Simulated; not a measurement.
# In3Sb: the cost of one run

Method: DFT PBE, scalar-relativistic, plane waves, PAW.

### Step 1. Starting point

Symmetry: Pm-3m, No. 221, cubic system. The conventional cell has a = 4.837 Å, b = 4.837 Å, c = 4.837 Å, α = 90.00°, β = 90.00°, γ = 90.00°. In (site symmetry 4/mmm) has 8 In at 3.42 Å and 4 Sb at 3.42 Å in its first shell of neighbours. Sb (site symmetry m-3m) has 12 In at 3.42 Å in its first shell of neighbours.

Structure file:

```cif
data_structure
_symmetry_space_group_name_H-M 'P 1'
_symmetry_Int_Tables_number 1
_cell_length_a 13.6810
_cell_length_b 13.6810
_cell_length_c 13.6810
_cell_angle_alpha 60.000
_cell_angle_beta 60.000
_cell_angle_gamma 60.000
_cell_volume 1810.66
loop_
_atom_site_label
_atom_site_type_symbol
_atom_site_fract_x
_atom_site_fract_y
_atom_site_fract_z
_atom_site_occupancy
In1 In 0.00000 0.00000 0.25000 1
In2 In 0.25000 0.25000 0.00000 1
In3 In 0.50000 0.00000 0.25000 1
In4 In 0.75000 0.25000 0.00000 1
In5 In 0.00000 0.50000 0.25000 1
In6 In 0.25000 0.75000 0.00000 1
In7 In 0.00000 0.00000 0.75000 1
In8 In 0.25000 0.25000 0.50000 1
In9 In 0.50000 0.50000 0.25000 1
In10 In 0.75000 0.75000 0.00000 1
In11 In 0.50000 0.00000 0.75000 1
In12 In 0.75000 0.25000 0.50000 1
In13 In 0.00000 0.50000 0.75000 1
In14 In 0.25000 0.75000 0.50000 1
In15 In 0.50000 0.50000 0.75000 1
In16 In 0.75000 0.75000 0.50000 1
In17 In 0.00000 0.25000 0.00000 1
In18 In 0.25000 0.00000 0.25000 1
In19 In 0.50000 0.25000 0.00000 1
In20 In 0.75000 0.00000 0.25000 1
In21 In 0.00000 0.75000 0.00000 1
In22 In 0.00000 0.25000 0.50000 1
In23 In 0.25000 0.50000 0.25000 1
In24 In 0.50000 0.75000 0.00000 1
In25 In 0.25000 0.00000 0.75000 1
In26 In 0.50000 0.25000 0.50000 1
In27 In 0.75000 0.50000 0.25000 1
In28 In 0.75000 0.00000 0.75000 1
In29 In 0.00000 0.75000 0.50000 1
In30 In 0.25000 0.50000 0.75000 1
In31 In 0.50000 0.75000 0.50000 1
In32 In 0.75000 0.50000 0.75000 1
In33 In 0.25000 0.00000 0.00000 1
In34 In 0.75000 0.00000 0.00000 1
In35 In 0.00000 0.25000 0.25000 1
In36 In 0.25000 0.50000 0.00000 1
In37 In 0.25000 0.00000 0.50000 1
In38 In 0.50000 0.25000 0.25000 1
In39 In 0.75000 0.50000 0.00000 1
In40 In 0.75000 0.00000 0.50000 1
In41 In 0.00000 0.75000 0.25000 1
In42 In 0.00000 0.25000 0.75000 1
In43 In 0.25000 0.50000 0.50000 1
In44 In 0.50000 0.75000 0.25000 1
In45 In 0.50000 0.25000 0.75000 1
In46 In 0.75000 0.50000 0.50000 1
In47 In 0.00000 0.75000 0.75000 1
In48 In 0.50000 0.75000 0.75000 1
Sb1 Sb 0.00000 0.00000 0.00000 1
Sb2 Sb 0.50000 0.00000 0.00000 1
Sb3 Sb 0.00000 0.50000 0.00000 1
Sb4 Sb 0.00000 0.00000 0.50000 1
Sb5 Sb 0.25000 0.25000 0.25000 1
Sb6 Sb 0.50000 0.50000 0.00000 1
Sb7 Sb 0.50000 0.00000 0.50000 1
Sb8 Sb 0.75000 0.25000 0.25000 1
Sb9 Sb 0.00000 0.50000 0.50000 1
Sb10 Sb 0.25000 0.75000 0.25000 1
Sb11 Sb 0.25000 0.25000 0.75000 1
Sb12 Sb 0.50000 0.50000 0.50000 1
Sb13 Sb 0.75000 0.75000 0.25000 1
Sb14 Sb 0.75000 0.25000 0.75000 1
Sb15 Sb 0.25000 0.75000 0.75000 1
Sb16 Sb 0.75000 0.75000 0.75000 1
```

The runs take a perfect supercell of 64 atoms; the defect goes to fractional position (0.417, 0.167, 0.250).

### Step 2. The perfect supercell

Contents of input.yaml:

```yaml
crystal:
  lattice:
    - [0.0, 9.673924, 9.673924]
    - [9.673924, 0.0, 9.673924]
    - [9.673924, 9.673924, 0.0]
  atoms:
    - { symbol: In, position: [0.0, 0.0, 0.25] }
    - { symbol: In, position: [0.25, 0.25, 0.0] }
    - { symbol: In, position: [0.5, 0.0, 0.25] }
    - { symbol: In, position: [0.75, 0.25, 0.0] }
    - { symbol: In, position: [0.0, 0.5, 0.25] }
    - { symbol: In, position: [0.25, 0.75, 0.0] }
    - { symbol: In, position: [0.0, 0.0, 0.75] }
    - { symbol: In, position: [0.25, 0.25, 0.5] }
    - { symbol: In, position: [0.5, 0.5, 0.25] }
    - { symbol: In, position: [0.75, 0.75, 0.0] }
    - { symbol: In, position: [0.5, 0.0, 0.75] }
    - { symbol: In, position: [0.75, 0.25, 0.5] }
    - { symbol: In, position: [0.0, 0.5, 0.75] }
    - { symbol: In, position: [0.25, 0.75, 0.5] }
    - { symbol: In, position: [0.5, 0.5, 0.75] }
    - { symbol: In, position: [0.75, 0.75, 0.5] }
    - { symbol: In, position: [0.0, 0.25, 0.0] }
    - { symbol: In, position: [0.25, 0.0, 0.25] }
    - { symbol: In, position: [0.5, 0.25, 0.0] }
    - { symbol: In, position: [0.75, 0.0, 0.25] }
    - { symbol: In, position: [0.0, 0.75, 0.0] }
    - { symbol: In, position: [0.0, 0.25, 0.5] }
    - { symbol: In, position: [0.25, 0.5, 0.25] }
    - { symbol: In, position: [0.5, 0.75, 0.0] }
    - { symbol: In, position: [0.25, 0.0, 0.75] }
    - { symbol: In, position: [0.5, 0.25, 0.5] }
    - { symbol: In, position: [0.75, 0.5, 0.25] }
    - { symbol: In, position: [0.75, 0.0, 0.75] }
    - { symbol: In, position: [0.0, 0.75, 0.5] }
    - { symbol: In, position: [0.25, 0.5, 0.75] }
    - { symbol: In, position: [0.5, 0.75, 0.5] }
    - { symbol: In, position: [0.75, 0.5, 0.75] }
    - { symbol: In, position: [0.25, 0.0, 0.0] }
    - { symbol: In, position: [0.75, 0.0, 0.0] }
    - { symbol: In, position: [0.0, 0.25, 0.25] }
    - { symbol: In, position: [0.25, 0.5, 0.0] }
    - { symbol: In, position: [0.25, 0.0, 0.5] }
    - { symbol: In, position: [0.5, 0.25, 0.25] }
    - { symbol: In, position: [0.75, 0.5, 0.0] }
    - { symbol: In, position: [0.75, 0.0, 0.5] }
    - { symbol: In, position: [0.0, 0.75, 0.25] }
    - { symbol: In, position: [0.0, 0.25, 0.75] }
    - { symbol: In, position: [0.25, 0.5, 0.5] }
    - { symbol: In, position: [0.5, 0.75, 0.25] }
    - { symbol: In, position: [0.5, 0.25, 0.75] }
    - { symbol: In, position: [0.75, 0.5, 0.5] }
    - { symbol: In, position: [0.0, 0.75, 0.75] }
    - { symbol: In, position: [0.5, 0.75, 0.75] }
    - { symbol: Sb, position: [0.0, 0.0, 0.0] }
    - { symbol: Sb, position: [0.5, 0.0, 0.0] }
    - { symbol: Sb, position: [0.0, 0.5, 0.0] }
    - { symbol: Sb, position: [0.0, 0.0, 0.5] }
    - { symbol: Sb, position: [0.25, 0.25, 0.25] }
    - { symbol: Sb, position: [0.5, 0.5, 0.0] }
    - { symbol: Sb, position: [0.5, 0.0, 0.5] }
    - { symbol: Sb, position: [0.75, 0.25, 0.25] }
    - { symbol: Sb, position: [0.0, 0.5, 0.5] }
    - { symbol: Sb, position: [0.25, 0.75, 0.25] }
    - { symbol: Sb, position: [0.25, 0.25, 0.75] }
    - { symbol: Sb, position: [0.5, 0.5, 0.5] }
    - { symbol: Sb, position: [0.75, 0.75, 0.25] }
    - { symbol: Sb, position: [0.75, 0.25, 0.75] }
    - { symbol: Sb, position: [0.25, 0.75, 0.75] }
    - { symbol: Sb, position: [0.75, 0.75, 0.75] }
basis:
  ecutwfc: 420
  fft_grid_basis: typed
kpoints:
  mp_grid: { grid: [1, 1, 1] }
hamiltonian:
  xc: pbe
  pseudopotentials: { kind: paw }
scf:
  occupations: { method: gaussian, width: 0.05 }
output:
  forces: true
  stress: false
  eigenvalues: true
  bader: false
  write_density: true
  volumetric_format: npy
```

Command:

```
$ dft run input.yaml --threads 8 --pin off --max-ram 16384MiB --backend cpu --events-out ev --progress --plain --runs-dir out
```

What time and memory should one allow on 8 threads of Intel Xeon 6975P-C (Granite Rapids), shared host?

About 7.5 s, with a peak of 2.8 GiB.
